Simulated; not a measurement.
# VF3: energies, forces and stress near the listed structure, part 4 of 4

Aim: see how energy, forces, stress and gap of VF3 answer to further strains and shifts, other functionals. Nothing is relaxed unless a step says so.

DFT PBE, scalar-relativistic, plane waves, PAW. Earlier steps stand in the parts before.

### Step 5. A change within a subgroup

The change: strain xx, yy, zz, yz, xz, xy = -4.2, -2.4, -4.6, -1.2, +2.0, +1.6 %; atoms moved by 0.15 Å root mean square, at most 0.20 Å.

input.yaml

```yaml
crystal:
  lattice:
    - [2.5881353867, 1.4451522454, 4.305669196]
    - [-2.361878669, 1.3636012005, 4.2023091898]
    - [0.0425030823, -2.9639622305, 4.3056825988]
  atoms:
    - { symbol: V, position: [0.5, 0.5, 0.5], spin: 1.68 }
    - { symbol: V, position: [0.0, 0.0, 0.0], spin: 1.68 }
    - { symbol: F, position: [0.1306211589, 0.3974786055, 0.7369406976] }
    - { symbol: F, position: [0.7630593024, 0.1025213945, 0.3693788411] }
    - { symbol: F, position: [0.3669755061, 0.75, 0.1330244939] }
    - { symbol: F, position: [0.8693788411, 0.6025213945, 0.2630593024] }
    - { symbol: F, position: [0.2369406976, 0.8974786055, 0.6306211589] }
    - { symbol: F, position: [0.6330244939, 0.25, 0.8669755061] }
basis:
  ecutwfc: 420
kpoints:
  mp_grid: { grid: [9, 9, 9] }
hamiltonian:
  xc: pbe
scf:
  occupations: { method: gaussian, width: 0.1 }
output:
  forces: true
  stress: true
  eigenvalues: true
  populations: true
magnetization:
  spin_polarized: true
```

The run is started by

```sh
$ dft run input.yaml --threads 1 --pin off --max-ram 2560MiB --backend cpu --events-out ev --progress --plain --runs-dir out
```

Standard output:

```text
Warning: 2 symmetry operations that the atoms keep within the bar at which the run's group was sought (crystal.symmetry.tolerance 1.0e-5, or twice it) were not taken beside the 2 unitary ones that the detection took (of a slab, those that keep its plane). If the more symmetric cell is meant, write the vectors of crystal.lattice to more decimals, or, with the positions in fractional coordinates, give it by lengths and angles (which lays the cell in the standard orientation, to which the deck's other Cartesian keys then refer), with the lengths that are meant to be equal typed equal, the angles likewise, and each angle that the symmetry fixes typed at its exact value (of a frozen-density pass: in the run whose state it reads). The detection then takes those 2 too, where the atoms keep them as a group. The lattice (crystal.lattice as typed, or as saved on a frozen-density pass laid at its state's geometry) misses each of them by more than the tolerance, the farthest off changing a squared length by the fraction 2.3e-5. The run does not impose them: its cell is that one, or, where this deck is also told that its lattice was moved onto its group, that cell laid onto the operations that were taken. If the cell is strained on purpose, what lies past the tolerance is rightly left out.
Warning: RAYON_NUM_THREADS=1 ignored (pool sized by the plan → 1); use --threads N
Engine: dft, x86_64-unknown-linux-gnu
Pseudopotentials: kind: paw
Pseudopotential: V, paw, valence charge 13, recommended cutoff 420 eV (normal), V.paw
Pseudopotential: F, paw, valence charge 7, recommended cutoff 420 eV (normal), F.paw
Functional definition: PBE
  parameter kappa = 0.804
  parameter beta = 0.06672455060314922
  exchange = pbe_x(kappa = kappa, mu = beta*pi^2/3)
  correlation = pbe_c(beta = beta)
Crystal: 8 atoms, lattice volume = 92.279 Å³
Basis set: ecut = 420 eV, 1809 PW (Γ), exchange–correlation on 72×72×72 points (8 copies of the dense FFT grid, shifted against one another)
Bands: 44, of which v1, the nominal top of the filled ones, is band 34 counted from 1 (33 counted from 0)
Symmetry: 2 space group operations
k-points: 365 of 729
Non-local potential: V, projectors of the file, l = 0: 3, l = 1: 2, l = 2: 3, l = 3: 1
Non-local potential: F, projectors of the file, l = 0: 2, l = 1: 2, l = 2: 1
PAW form: soft (Blöchl's): semilocal exchange-correlation on the pseudo side does not see the compensation charge
PAW one-centre angular grid: V, 590 points (default); XC on 64 Gauss nodes
PAW one-centre angular grid: F, 110 points (default); XC on 64 Gauss nodes
Initial density: superposition of atomic densities (chi_scale 0.1, normalization cell, long waves kept (reshape's long-wave potential 0.01 eV rms))
Starting moments: Σ|m| = 3.36 μB on 2 of 8 sites
Initial wavefunctions: pseudopotential atomic-orbital guess
Functional: x = pbe(κ = 0.804, μ = 0.2195149727645171), c = pbe(β = 0.06672455060314922)
SCF iter   1: F=—  HF=-10683.430371 eV  |F-HF|=—  |Δ(HF+E_count)|=         —  Δρ=1.07e-1 (↑1.07e-1 ↓4.96e-2)  dr2=2.18e1  dr2_m=1.10e0  M=4.000 μB ∫|m|=4.275 μB  β_m=0.30  ethr=3.10e-3  ⟨swp⟩=6.1  Hψ=119705  notcnv=0
Mixer restart at iter 1: flushing history
preconditioner: auto → Kerker (q_TF=auto, 2.593 Å⁻¹)  [metal: Δε(μ)=0.004 eV  Ē_g=11.898 eV  σ=0.100 eV  W_gap=0.02  n_scr=26 (ndim 8)  ℏωp=27.9 eV  f_vac=0.058  D(μ)=4.82/eV (n_scr^D=56)]
spin=Collinear: Kerker preconditioning applied to the charge; magnetization (m = ρ↑ − ρ↓) channel mixes plain (no charge-response kernel on spin).
SCF iter   2: F=—  HF=-10682.387650 eV  |F-HF|=—  |Δ(HF+E_count)|=    1.04e0  Δρ=5.67e-2 (↑5.67e-2 ↓2.27e-2)  dr2=6.87e0  dr2_m=4.02e-1  M=4.000 μB ∫|m|=4.178 μB  β_m=0.45  ethr=3.10e-3  ⟨swp⟩=3.0  Hψ=73372  notcnv=0  defer=2391
SCF iter   3: F=—  HF=-10681.229923 eV  |F-HF|=—  |Δ(HF+E_count)|=         —  Δρ=1.73e-2 (↑1.73e-2 ↓1.13e-2)  dr2=1.20e0  dr2_m=3.06e-2  M=4.000 μB ∫|m|=4.123 μB  β_m=0.45  ethr=3.10e-3  ⟨swp⟩=2.6  Hψ=67421  notcnv=0  defer=2342
Mixer restart at iter 3: flushing history
SCF iter   4: F=—  HF=-10681.003174 eV  |F-HF|=—  |Δ(HF+E_count)|=   2.27e-1  Δρ=1.14e-2 (↑1.14e-2 ↓8.49e-3)  dr2=6.19e-1  dr2_m=1.05e-2  M=4.000 μB ∫|m|=4.116 μB  β_m=0.72  ethr=1.76e-3  ⟨swp⟩=2.0  Hψ=42398  notcnv=0  defer=2303
SCF iter   5: F=—  HF=-10680.845072 eV  |F-HF|=—  |Δ(HF+E_count)|=   1.58e-1  Δρ=3.56e-3 (↑3.56e-3 ↓2.78e-3)  dr2=4.67e-2  dr2_m=8.64e-4  M=4.000 μB ∫|m|=4.099 μB  β_m=0.86  ethr=9.10e-4  ⟨swp⟩=2.1  Hψ=51215  notcnv=0  defer=2303
SCF iter   6: F=—  HF=-10680.861784 eV  |F-HF|=—  |Δ(HF+E_count)|=   1.67e-2  Δρ=1.10e-3 (↑1.10e-3 ↓9.85e-4)  dr2=5.57e-3  dr2_m=7.70e-5  M=4.000 μB ∫|m|=4.095 μB  β_m=0.93  ethr=6.87e-5  ⟨swp⟩=2.5  Hψ=59217  notcnv=0  defer=2277
SCF iter   7: F=—  HF=-10680.866995 eV  |F-HF|=—  |Δ(HF+E_count)|=   5.21e-3  Δρ=8.72e-4 (↑8.72e-4 ↓5.57e-4)  dr2=1.56e-3  dr2_m=6.99e-5  M=4.000 μB ∫|m|=4.096 μB  β_m=0.91  ethr=8.19e-6  ⟨swp⟩=2.0  Hψ=56071  notcnv=0  defer=2277
SCF iter   8: F=—  HF=-10680.867682 eV  |F-HF|=—  |Δ(HF+E_count)|=   6.87e-4  Δρ=3.78e-4 (↑3.78e-4 ↓2.40e-4)  dr2=2.37e-4  dr2_m=2.14e-5  M=4.000 μB ∫|m|=4.095 μB  β_m=0.89  ethr=2.30e-6  ⟨swp⟩=2.1  Hψ=54807  notcnv=0  defer=2277
[... 3 lines left out ...]
Mixer restart at iter 11: flushing history
SCF iter  12: F=—  HF=-10680.633504 eV  |F-HF|=—  |Δ(HF+E_count)|=    3.66e0  Δρ=1.09e-2 (↑5.49e-3 ↓1.09e-2)  dr2=4.71e-2  dr2_m=4.87e-2  M=-0.042 μB ∫|m|=3.765 μB  β_m=0.96  ethr=7.35e-5  ⟨swp⟩=3.1  Hψ=66172  notcnv=0  defer=2269
SCF iter  13: F=—  HF=-10680.630684 eV  |F-HF|=—  |Δ(HF+E_count)|=   2.82e-3  Δρ=3.86e-3 (↑3.23e-3 ↓3.86e-3)  dr2=2.37e-2  dr2_m=3.45e-3  M=0.037 μB ∫|m|=3.772 μB  β_m=0.84  ethr=6.93e-5  ⟨swp⟩=3.0  Hψ=70104  notcnv=0  defer=1199
SCF iter  14: F=—  HF=-10680.630241 eV  |F-HF|=—  |Δ(HF+E_count)|=   4.44e-4  Δρ=1.12e-3 (↑8.37e-4 ↓1.12e-3)  dr2=1.04e-3  dr2_m=4.12e-4  M=-0.003 μB ∫|m|=3.775 μB  β_m=0.89  ethr=3.49e-5  ⟨swp⟩=2.0  Hψ=62577  notcnv=0  defer=1199
SCF iter  15: F=—  HF=-10680.630284 eV  |F-HF|=—  |Δ(HF+E_count)|=         —  Δρ=4.10e-4 (↑3.48e-4 ↓4.10e-4)  dr2=3.44e-4  dr2_m=3.98e-5  M=0.005 μB ∫|m|=3.776 μB  ethr=1.52e-6  ⟨swp⟩=2.0  Hψ=58393  notcnv=0  defer=1199
Mixer restart at iter 15: flushing history
SCF iter  16: F=—  HF=-10680.867949 eV  |F-HF|=—  |Δ(HF+E_count)|=         —  Δρ=4.63e-5 (↑4.63e-5 ↓3.24e-5)  dr2=3.87e-6  dr2_m=2.05e-7  M=4.000 μB ∫|m|=4.095 μB  β_m=0.89  ethr=9.30e-9  ⟨swp⟩=9.8  Hψ=211191  notcnv=0  defer=592
SCF iter  17: F=—  HF=-10680.867949 eV  |F-HF|=—  |Δ(HF+E_count)|=   6.06e-7  Δρ=5.69e-5 (↑5.69e-5 ↓2.38e-5)  dr2=3.12e-6  dr2_m=6.16e-7  M=4.000 μB ∫|m|=4.095 μB  β_m=0.71  ethr=5.69e-9  ⟨swp⟩=2.5  Hψ=57626  notcnv=0  defer=587
SCF iter  18: F=—  HF=-10680.867949 eV  |F-HF|=—  |Δ(HF+E_count)|=   1.35e-7  Δρ=2.34e-5 (↑2.34e-5 ↓6.70e-6)  dr2=5.39e-7  dr2_m=1.09e-7  M=4.000 μB ∫|m|=4.095 μB  β_m=0.85  ethr=4.59e-9  ⟨swp⟩=2.5  Hψ=55907  notcnv=0  defer=587
SCF iter  19: F=—  HF=-10680.867949 eV  |F-HF|=—  |Δ(HF+E_count)|=   1.94e-7  Δρ=7.27e-6 (↑7.27e-6 ↓3.50e-6)  dr2=9.14e-8  dr2_m=6.94e-9  M=4.000 μB ∫|m|=4.095 μB  β_m=0.93  ethr=7.93e-10  ⟨swp⟩=2.7  Hψ=55362  notcnv=0  defer=586
Error: SIGTERM received: cancelled by the caller after 19 completed SCF iterations
```

Run time: 3.5 min. Hardware: 1 thread of an x86-64 CPU, shared host.

Time ran out before the run ended; nothing from it is used below.

### Step 6. Results

The summary covers parts 1 to 4.

```
step                                 case  energy (meV/atom)  pressure (GPa)  largest force (eV/Å)  gap on the mesh (eV)
                              listed cell                  0             2.0                  0.04                  0.00
   4  functional and cell changed: r2SCAN                n/a           -16.0                  0.86                  0.47
   5           a change within a subgroup            timeout
```

Energies are counted from the listed cell, with the smearing taken to zero. Other atoms or functionals have another zero of energy (n/a). A gap of 0.00 means none on the mesh at this level.

**Reading.** At the listed geometry the pressure is 2.0 GPa and the largest force 0.04 eV/Å: not this functional's equilibrium. The magnetic state reached may not be the lowest one.

These are semilocal Kohn-Sham gaps, which aren't the measured quantity. Such gaps usually fall short of the measured ones.
